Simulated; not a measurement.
**LaBe13: lattice vibrations and screening**

Aim: for LaBe13, find the equilibrium cell, tighten the relaxation for response calculations, compute the phonons at Γ and, if it has a gap, its response to an electric field and read the electric field gradients at the nuclei.

Method: DFT PBEsol, scalar-relativistic, plane waves, PAW.

**The experiment to reproduce.**

From “Low-Temperature X-ray Crystal Structure Analysis of the Cage-Structured Compounds MBe13 (M = La, Sm, and U)”, 2018, arxiv:1804.10311, for a powder of LaBe13 at 8 K: lattice constant a 10.491 ± 0.003 Å.

How close the calculation comes is told below.

## Step 1: The starting structure

It takes space group Fm-3c (No. 226, cubic). The conventional cell has a = 10.407 Å, b = 10.407 Å, c = 10.407 Å, α = 90.00°, β = 90.00°, γ = 90.00°. Around La (site symmetry 432) lie 24 Be at 3.07 Å. Be (site symmetry m-3) has 12 Be at 2.17 Å as nearest neighbours. Around Be (site symmetry m) lie 10 Be at 2.17 to 2.34 Å.

As a file:

```cif
data_structure
_symmetry_space_group_name_H-M 'Fm-3c'
_symmetry_Int_Tables_number 226
_cell_length_a 10.4075
_cell_length_b 10.4075
_cell_length_c 10.4075
_cell_angle_alpha 90.000
_cell_angle_beta 90.000
_cell_angle_gamma 90.000
_cell_volume 1127.29
loop_
_atom_site_label
_atom_site_type_symbol
_atom_site_symmetry_multiplicity
_atom_site_Wyckoff_symbol
_atom_site_fract_x
_atom_site_fract_y
_atom_site_fract_z
_atom_site_occupancy
La1 La 8 a 0.75000 0.75000 0.75000 1
Be1 Be 8 b 0.00000 0.00000 0.00000 1
Be2 Be 96 i 0.38777 0.00000 0.67520 1
```

Source of the structure: the Materials Project (structure only).

## Step 2: Quick check of gap, pressure and forces

File input.yaml:

```yaml
crystal:
  lattice:
    - [0.0, 5.2037354, 5.2037354]
    - [5.2037354, 0.0, 5.2037354]
    - [5.2037354, 5.2037354, 0.0]
  atoms:
    - { symbol: La, position: [0.25, 0.25, 0.25] }
    - { symbol: La, position: [0.75, 0.75, 0.75] }
    - { symbol: Be, position: [0.5, 0.5, 0.5] }
    - { symbol: Be, position: [0.0, 0.0, 0.0] }
    - { symbol: Be, position: [0.7874247, 0.56297032, 0.2125753] }
    - { symbol: Be, position: [0.2125753, 0.43702968, 0.7874247] }
    - { symbol: Be, position: [0.56297032, 0.7874247, 0.43702968] }
    - { symbol: Be, position: [0.43702968, 0.2125753, 0.56297032] }
    - { symbol: Be, position: [0.2874247, 0.93702968, 0.7125753] }
    - { symbol: Be, position: [0.7125753, 0.06297032, 0.2874247] }
    - { symbol: Be, position: [0.93702968, 0.2874247, 0.06297032] }
    - { symbol: Be, position: [0.06297032, 0.7125753, 0.93702968] }
    - { symbol: Be, position: [0.2125753, 0.7874247, 0.56297032] }
    - { symbol: Be, position: [0.7874247, 0.2125753, 0.43702968] }
    - { symbol: Be, position: [0.43702968, 0.56297032, 0.7874247] }
    - { symbol: Be, position: [0.56297032, 0.43702968, 0.2125753] }
    - { symbol: Be, position: [0.7125753, 0.2874247, 0.93702968] }
    - { symbol: Be, position: [0.2874247, 0.7125753, 0.06297032] }
    - { symbol: Be, position: [0.06297032, 0.93702968, 0.2874247] }
    - { symbol: Be, position: [0.93702968, 0.06297032, 0.7125753] }
    - { symbol: Be, position: [0.56297032, 0.2125753, 0.7874247] }
    - { symbol: Be, position: [0.43702968, 0.7874247, 0.2125753] }
    - { symbol: Be, position: [0.7874247, 0.43702968, 0.56297032] }
    - { symbol: Be, position: [0.2125753, 0.56297032, 0.43702968] }
    - { symbol: Be, position: [0.93702968, 0.7125753, 0.2874247] }
    - { symbol: Be, position: [0.06297032, 0.2874247, 0.7125753] }
    - { symbol: Be, position: [0.2874247, 0.06297032, 0.93702968] }
    - { symbol: Be, position: [0.7125753, 0.93702968, 0.06297032] }
basis:
  ecutwfc: 420
kpoints:
  mp_grid: { grid: [4, 4, 4] }
hamiltonian:
  xc: pbesol
scf:
  occupations: { method: gaussian, width: 0.1 }
output:
  forces: true
  stress: true
  eigenvalues: true
```

Command:

```console
$ dft run input.yaml --threads 8 --pin off --max-ram 22528MiB --backend cpu --events-out ev --progress --plain --runs-dir out
```

What it wrote, shortened:

```text
[...]
SCF converged after 6 iterations
Free energy (F): -14675.425797 eV
[...]
E sigma→0 (E₀):  -14675.410951 eV
Entropy (-TS):   -0.029692 eV (-1.060 meV/atom)
Fermi energy:    8.049229 eV
[...]
--- Forces (eV/Å), atoms counted from 1 ---
  atom   1  La     0.00000000     0.00000000    -0.00000000
  atom   2  La     0.00000000     0.00000000     0.00000000
  atom   3  Be    -0.00000000     0.00000000    -0.00000000
  atom   4  Be    -0.00000000    -0.00000000    -0.00000000
  atom   5  Be     0.02178869     0.00000000    -0.01186158
  atom   6  Be    -0.02178869    -0.00000000     0.01186158
  atom   7  Be    -0.02178869    -0.00000000    -0.01186158
  atom   8  Be     0.02178869     0.00000000     0.01186158
[...]
--- Stress (GPa, compression-positive) ---
       -2.173070       0.000000      -0.000000
        0.000000      -2.173070       0.000000
       -0.000000      -0.000000      -2.173070
  P = ⅓ Tr σ = -2.1731 GPa (-21.731 kbar)
--- Band table (eV; the first three rows and the last of 8) ---
[...]
```

It took 5.7 s on 8 threads of Intel Xeon at 2.50GHz (Skylake/Cascade Lake), shared host; peak memory 1.3 GiB.

The probe gives pressure -2.2 GPa, largest force 0.02 eV/Å, gap on this mesh none (metal). By this gap the next run takes a mesh of 6×6×6.

(Continued in part 2 of 4.)
